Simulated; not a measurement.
# C₂H₈Ge: single points with varied inputs, part 2 of 2

Gaussian basis; the settings change from run to run. Earlier steps stand in the parts before.

## (6) r2SCAN/cc-pVTZ

Set apart from the defaults: density fitting with cc-pVTZ-jkfit, finite nuclei, D4 dispersion, the search for lower states set to light.

Input file in.yaml:

```yaml
crystal:
  periodic: [false, false, false]
  atoms:
    - {symbol: C, position_ang: [-0.776669, 1.150718, -0.363121]}
    - {symbol: C, position_ang: [-0.433720, -0.325670, -0.503252]}
    - {symbol: Ge, position_ang: [1.029299, -0.888377, 0.673541]}
    - {symbol: H, position_ang: [0.079538, 1.785876, -0.605055]}
    - {symbol: H, position_ang: [-1.594742, 1.436370, -1.030212]}
    - {symbol: H, position_ang: [-1.085539, 1.395497, 0.656551]}
    - {symbol: H, position_ang: [-0.142417, -0.561238, -1.530574]}
    - {symbol: H, position_ang: [-1.302036, -0.949806, -0.274735]}
    - {symbol: H, position_ang: [0.650420, -0.634196, 2.145366]}
    - {symbol: H, position_ang: [2.302319, -0.080055, 0.356577]}
    - {symbol: H, position_ang: [1.338745, -2.386121, 0.495314]}
basis:
  gaussian: {orbitals: cc-pVTZ, fitting: {mean_field: cc-pVTZ-jkfit}, nuclear_model: gaussian}
hamiltonian: {xc: {name: r2SCAN}, dispersion: d4}
scf: {lower_state_search: light}
```

Started as:

```
$ dft run in.yaml --threads 4 --pin off --events-out ev --progress --plain --max-ram 10444MiB
```

Standard output:

```text
Functional definition: r2SCAN
  name "r2SCAN"
  cite "Furness, Kaplan, Ning, Perdew & Sun, J. Phys. Chem. Lett. 11, 8208 (2020) doi:10.1021/acs.jpclett.0c02405"
  cite "Furness, Kaplan, Ning, Perdew & Sun, J. Phys. Chem. Lett. 11, 9248 (2020) doi:10.1021/acs.jpclett.0c03077"
  parent r2scan
  parameter k0 = 0.174
  parameter k1 = 0.065
  parameter a1 = 4.9479
  exchange = r2scan_x(k0 = k0, k1 = k1, a1 = a1)
  correlation = r2scan_c
605 factors; integrals over basis functions are off by at most 7.3e-1 eV
mean field evaluation 1: about -58713.2897 eV, gradient 6.4e1 eV
mean field evaluation 2: about -58700.8430 eV, gradient 9.0e1 eV
mean field evaluation 4: about -58722.5187 eV, gradient 3.6e0 eV
mean field evaluation 8: about -58722.5586 eV, gradient 4.8e-2 eV
mean field evaluation 16: about -58722.5587 eV, gradient 1.5e-5 eV
mean field -58722.55865207 eV, -2158.0142268838 hartree, gradient 1.5e-5 eV, S^2 0.000000; 0 other end points of the search recorded, 0 dependent functions left out
reference -58722.55866517 eV, -2158.0142273653 hartree; 26, 26 occupied and 189, 189 virtual orbitals, 605 factors
Total energy: -58722.60190477 eV, -2158.0158163912 hartree
```

Wall time 2.8 s (4 threads of Arm Neoverse V2, shared host).

## (7) r2SCAN0/aug-pcseg-2

This run has finite nuclei, D3(BJ) dispersion.

in.yaml, as its differences from that of step 6:

```diff
@@ -15,4 +15,4 @@
 basis:
-  gaussian: {orbitals: cc-pVTZ, fitting: {mean_field: cc-pVTZ-jkfit}, nuclear_model: gaussian}
-hamiltonian: {xc: {name: r2SCAN}, dispersion: d4}
-scf: {lower_state_search: light}
+  gaussian: {orbitals: aug-pcseg-2, nuclear_model: gaussian}
+hamiltonian: {xc: {name: r2SCAN0}, dispersion: d3bj}
+output: {forces: true}
```

The command is unchanged.

Standard output:

```text
Warning: the engine holds no damping parameters fitted to this dispersion correction and functional, so the run takes those fitted to r2scan0 beside the three-body term, which d3bj leaves out (hamiltonian.dispersion, under Limitations)
Functional definition: r2SCAN0
  name "r2SCAN0"
  cite "Bursch, Neugebauer, Ehlert & Grimme, J. Chem. Phys. 156, 134105 (2022) doi:10.1063/5.0086040"
  cite "Furness, Kaplan, Ning, Perdew & Sun, J. Phys. Chem. Lett. 11, 8208 (2020) doi:10.1021/acs.jpclett.0c02405"
  cite "Furness, Kaplan, Ning, Perdew & Sun, J. Phys. Chem. Lett. 11, 9248 (2020) doi:10.1021/acs.jpclett.0c03077"
  parent r2scan
  parameter a = 0.25
  parameter k0 = 0.174
  parameter k1 = 0.065
  parameter a1 = 4.9479
  exchange = (1 - a)*r2scan_x(k0 = k0, k1 = k1, a1 = a1) + a*exact_x
  correlation = r2scan_c
1381 factors; their error is unknown
mean field evaluation 1: about -58713.5754 eV, gradient 5.8e1 eV
mean field evaluation 2: about -58709.6101 eV, gradient 6.7e1 eV
mean field evaluation 4: about -58721.4493 eV, gradient 1.9e0 eV
mean field evaluation 8: about -58721.7084 eV, gradient 1.3e-1 eV
mean field evaluation 16: about -58721.7084 eV, gradient 1.2e-5 eV
mean field -58721.70840466 eV, -2157.9829808676 hartree, gradient 1.2e-5 eV, S^2 0.000000; 0 other end points of the search recorded, 0 dependent functions left out
the calculation of the forces begins
reference -58721.70842112 eV, -2157.9829814724 hartree; 26, 26 occupied and 309, 309 virtual orbitals, 1381 factors
Total energy: -58721.76888861 eV, -2157.9852036119 hartree
Atom 0 at    -0.776669     1.150718    -0.363121 Å, force    -0.027315     0.141189     0.018488 eV/Å
Atom 1 at    -0.433720    -0.325670    -0.503252 Å, force    -0.013103    -0.123151    -0.050266 eV/Å
Atom 2 at     1.029299    -0.888377     0.673541 Å, force     0.033613    -0.003232     0.029978 eV/Å
Atom 3 at     0.079538     1.785876    -0.605055 Å, force    -0.152715    -0.121585     0.044653 eV/Å
Atom 4 at    -1.594742     1.436370    -1.030212 Å, force     0.148661    -0.055014     0.120294 eV/Å
Atom 5 at    -1.085539     1.395497     0.656551 Å, force     0.058958    -0.050655    -0.184537 eV/Å
Atom 6 at    -0.142417    -0.561238    -1.530574 Å, force    -0.052192     0.044268     0.177344 eV/Å
Atom 7 at    -1.302036    -0.949806    -0.274735 Å, force     0.148593     0.111522    -0.040125 eV/Å
Atom 8 at     0.650420    -0.634196     2.145366 Å, force     0.041956    -0.027227    -0.171346 eV/Å
Atom 9 at     2.302319    -0.080055     0.356577 Å, force    -0.149160    -0.091351     0.035617 eV/Å
Atom 10 at     1.338745    -2.386121     0.495314 Å, force    -0.037297     0.175236     0.019901 eV/Å
Dipole moment:    -0.132779     0.048037    -0.107735 e Å
```

It took 11 s on 4 threads of Arm Neoverse V2, shared host; peak memory 1.2 GiB.

Largest force 0.200 eV/Å, dipole 0.85 D.

## (8) r2SCAN/def2-SVPD

Set apart from the defaults: multiplicity 3, D3(BJ) with three-body dispersion.

in.yaml, as its differences from that of step 7:

```diff
@@ -15,4 +15,5 @@
 basis:
-  gaussian: {orbitals: aug-pcseg-2, nuclear_model: gaussian}
-hamiltonian: {xc: {name: r2SCAN0}, dispersion: d3bj}
+  gaussian: {orbitals: def2-SVPD}
+magnetization: {spin_polarized: true, initial_magnetization: 2}
+hamiltonian: {xc: {name: r2SCAN}, dispersion: d3bjatm}
 output: {forces: true}
```

The command is unchanged.

Standard output:

```text
Functional definition: r2SCAN
  name "r2SCAN"
  cite "Furness, Kaplan, Ning, Perdew & Sun, J. Phys. Chem. Lett. 11, 8208 (2020) doi:10.1021/acs.jpclett.0c02405"
  cite "Furness, Kaplan, Ning, Perdew & Sun, J. Phys. Chem. Lett. 11, 9248 (2020) doi:10.1021/acs.jpclett.0c03077"
  parent r2scan
  parameter k0 = 0.174
  parameter k1 = 0.065
  parameter a1 = 4.9479
  exchange = r2scan_x(k0 = k0, k1 = k1, a1 = a1)
  correlation = r2scan_c
1259 factors; their error is unknown
mean field evaluation 1: about -58693.9812 eV, gradient 4.4e1 eV
mean field evaluation 2: about -58652.2094 eV, gradient 8.8e1 eV
mean field evaluation 4: about -58702.6440 eV, gradient 1.6e1 eV
mean field evaluation 8: about -58705.3534 eV, gradient 5.4e-1 eV
mean field evaluation 16: about -58705.3130 eV, gradient 1.6e-2 eV
mean field evaluation 32: about -58705.3130 eV, gradient 2.0e-5 eV
mean field evaluation 64: about -58704.3404 eV, gradient 3.2e0 eV
mean field -58705.31297509 eV, -2157.3804599441 hartree, gradient 2.0e-5 eV, S^2 2.005030; 10 other end points of the search recorded, 0 dependent functions left out
the calculation of the forces begins
reference -58705.31299831 eV, -2157.3804607976 hartree; 27, 25 occupied and 115, 117 virtual orbitals, 1259 factors
Total energy: -58705.36534395 eV, -2157.3823844643 hartree
Atom 0 at    -0.776669     1.150718    -0.363121 Å, force     1.579540    -0.852813     1.194927 eV/Å
Atom 1 at    -0.433720    -0.325670    -0.503252 Å, force    -4.347667     2.933241    -3.106917 eV/Å
Atom 2 at     1.029299    -0.888377     0.673541 Å, force     3.997887    -1.400182     3.258071 eV/Å
Atom 3 at     0.079538     1.785876    -0.605055 Å, force     0.243281     0.188171    -0.316749 eV/Å
Atom 4 at    -1.594742     1.436370    -1.030212 Å, force    -0.511085    -0.289785    -0.561675 eV/Å
Atom 5 at    -1.085539     1.395497     0.656551 Å, force    -0.325033    -0.002278     0.298696 eV/Å
Atom 6 at    -0.142417    -0.561238    -1.530574 Å, force     1.161155    -0.348875    -0.335075 eV/Å
Atom 7 at    -1.302036    -0.949806    -0.274735 Å, force    -0.070427    -0.761521     0.998622 eV/Å
Atom 8 at     0.650420    -0.634196     2.145366 Å, force    -0.670919     0.253765    -0.269229 eV/Å
Atom 9 at     2.302319    -0.080055     0.356577 Å, force    -0.413353     0.340021    -0.548013 eV/Å
Atom 10 at     1.338745    -2.386121     0.495314 Å, force    -0.643380    -0.059744    -0.612658 eV/Å
Dipole moment:    -0.182652     0.335291    -0.064901 e Å
```

It took 16 s on 4 threads of Arm Neoverse V2, shared host; peak memory 0.45 GiB.

Largest force 6.096 eV/Å, dipole 1.86 D, ⟨S²⟩ 2.005.

## (9) rPW86-PBE/aug-cc-pVDZ

Set apart from the defaults: charge +1, multiplicity 2.

in.yaml, as its differences from that of step 8:

```diff
@@ -15,5 +15,5 @@
 basis:
-  gaussian: {orbitals: def2-SVPD}
-magnetization: {spin_polarized: true, initial_magnetization: 2}
-hamiltonian: {xc: {name: r2SCAN}, dispersion: d3bjatm}
-output: {forces: true}
+  gaussian: {orbitals: aug-cc-pVDZ}
+total_charge: 1
+magnetization: {spin_polarized: true, initial_magnetization: 1}
+hamiltonian: {xc: {name: rPW86-PBE}}
```

Launched as before.

Standard output:

```text
Functional definition: rPW86-PBE
  name "rPW86-PBE"
  cite "Murray, Lee & Langreth, J. Chem. Theory Comput. 5, 2754 (2009) doi:10.1021/ct900365q"
  cite "Perdew, Burke & Ernzerhof, Phys. Rev. Lett. 77, 3865 (1996) doi:10.1103/PhysRevLett.77.3865"
  parent pbe
  exchange = rpw86_x
  correlation = pbe_c
1437 factors; their error is unknown
mean field evaluation 1: about -58711.3661 eV, gradient 7.1e1 eV
mean field evaluation 2: about -58535.6182 eV, gradient 1.5e2 eV
mean field evaluation 4: about -58733.7790 eV, gradient 2.4e1 eV
mean field evaluation 8: about -58739.0028 eV, gradient 1.2e0 eV
mean field evaluation 16: about -58738.9804 eV, gradient 3.3e-3 eV
mean field evaluation 32: about -58738.2703 eV, gradient 6.8e0 eV
mean field -58738.98044493 eV, -2158.6177166401 hartree, gradient 2.8e-5 eV, S^2 0.751778; 7 other end points of the search recorded, 0 dependent functions left out
reference -58738.98056762 eV, -2158.6177211490 hartree; 26, 25 occupied and 128, 129 virtual orbitals, 1437 factors
Total energy: -58738.98056762 eV, -2158.6177211490 hartree
```

Run time: 15 s. Hardware: 4 threads of Arm Neoverse V2, shared host.

⟨S²⟩ 0.752.

## (10) PBE/cc-pVTZ

This run has atoms shaken by 0.03 Å.

Input file in.yaml:

```yaml
crystal:
  periodic: [false, false, false]
  atoms:
    - {symbol: C, position_ang: [-0.779253, 1.137714, -0.407374]}
    - {symbol: C, position_ang: [-0.369778, -0.330350, -0.545978]}
    - {symbol: Ge, position_ang: [1.014657, -0.888970, 0.678385]}
    - {symbol: H, position_ang: [0.088585, 1.777789, -0.585326]}
    - {symbol: H, position_ang: [-1.608769, 1.483767, -1.038997]}
    - {symbol: H, position_ang: [-1.066336, 1.409913, 0.657235]}
    - {symbol: H, position_ang: [-0.151686, -0.553830, -1.529267]}
    - {symbol: H, position_ang: [-1.279321, -0.988034, -0.257901]}
    - {symbol: H, position_ang: [0.642402, -0.617987, 2.128269]}
    - {symbol: H, position_ang: [2.308978, -0.070220, 0.357069]}
    - {symbol: H, position_ang: [1.303354, -2.352588, 0.436393]}
basis:
  gaussian: {orbitals: cc-pVTZ}
hamiltonian: {xc: {name: PBE}}
```

The command is unchanged.

Standard output:

```text
Functional definition: PBE
  name "PBE"
  cite "Perdew, Burke & Ernzerhof, Phys. Rev. Lett. 77, 3865 (1996) doi:10.1103/PhysRevLett.77.3865"
  parent pbe
  parameter kappa = 0.804
  parameter beta = 0.06672455060314922
  exchange = pbe_x(kappa = kappa, mu = beta*pi^2/3)
  correlation = pbe_c(beta = beta)
1165 factors; their error is unknown
mean field evaluation 1: about -58700.6297 eV, gradient 7.1e1 eV
mean field evaluation 2: about -58675.5306 eV, gradient 1.1e2 eV
mean field evaluation 4: about -58712.1485 eV, gradient 5.6e0 eV
mean field evaluation 8: about -58712.2216 eV, gradient 3.2e-1 eV
mean field evaluation 16: about -58712.2048 eV, gradient 7.5e-5 eV
mean field -58712.20475449 eV, -2157.6337281656 hartree, gradient 2.8e-5 eV, S^2 0.000000; 0 other end points of the search recorded, 0 dependent functions left out
reference -58712.20479716 eV, -2157.6337297338 hartree; 26, 26 occupied and 189, 189 virtual orbitals, 1165 factors
Total energy: -58712.20479716 eV, -2157.6337297338 hartree
```

Run time: 1.5 s. Hardware: 4 threads of Arm Neoverse V2, shared host.

## (11) All runs side by side

| level | charge | multiplicity | geometry | functions | energy (eV) | time |
| --- | --- | --- | --- | --- | --- | --- |
| r2SCANh/x2c-TZVPPall | 0 | 1 | shaken | 222 | -59315.108 | 4.8 s |
| r2SCAN/cc-pVDZ | 0 | 1 | relaxed | 95 | -58719.755 | 3 s |
| PBE0-DH/x2c-TZVPPall | 1 | 2 | relaxed | 222 | -59294.006 | 78 s |
| PBE/cc-pVTZ-DK | 0 | 1 | relaxed | 215 | -59306.483 | 2 s |
| r2SCAN/cc-pVTZ | 0 | 1 | relaxed | 215 | -58722.602 | 2.8 s |
| r2SCAN0/aug-pcseg-2 | 0 | 1 | relaxed | 335 | -58721.769 | 11 s |
| r2SCAN/def2-SVPD | 0 | 3 | relaxed | 142 | -58705.365 | 16 s |
| rPW86-PBE/aug-cc-pVDZ | 1 | 2 | relaxed | 154 | -58738.981 | 15 s |
| PBE/cc-pVTZ | 0 | 1 | shaken | 215 | -58712.205 | 1.5 s |

## (12) Outcome

The summary covers parts 1 to 2.

```
                                         quantity                       value
                                             runs                           9
                                         quickest          PBE/cc-pVTZ, 1.5 s
                                          slowest  PBE0-DH/x2c-TZVPPall, 78 s
spread of total energies, same state and geometry                    586.7 eV
                  dipole, same state and geometry              0.85 to 0.91 D
```

What this shows: Run time spans a factor of 52, from PBE/cc-pVTZ to PBE0-DH/x2c-TZVPPall. The jobs differ in tasks and options as well as level. The totals spread over 587 eV; they can't be compared across methods or bases. Some of these runs are scalar-relativistic and others not, which shifts the totals of all-electron atoms past neon by eV; core potentials, where a basis has them, take the core out of the total altogether. At the PBE0-D4/def2-TZVP geometry and in the same state, runs without warnings or point charges leave forces up to 0.34 eV/Å (r2SCAN/cc-pVDZ), against 2.8 eV/Å where the atoms were moved. At that geometry and state the dipole changes by 7 % between the lowest and highest value.
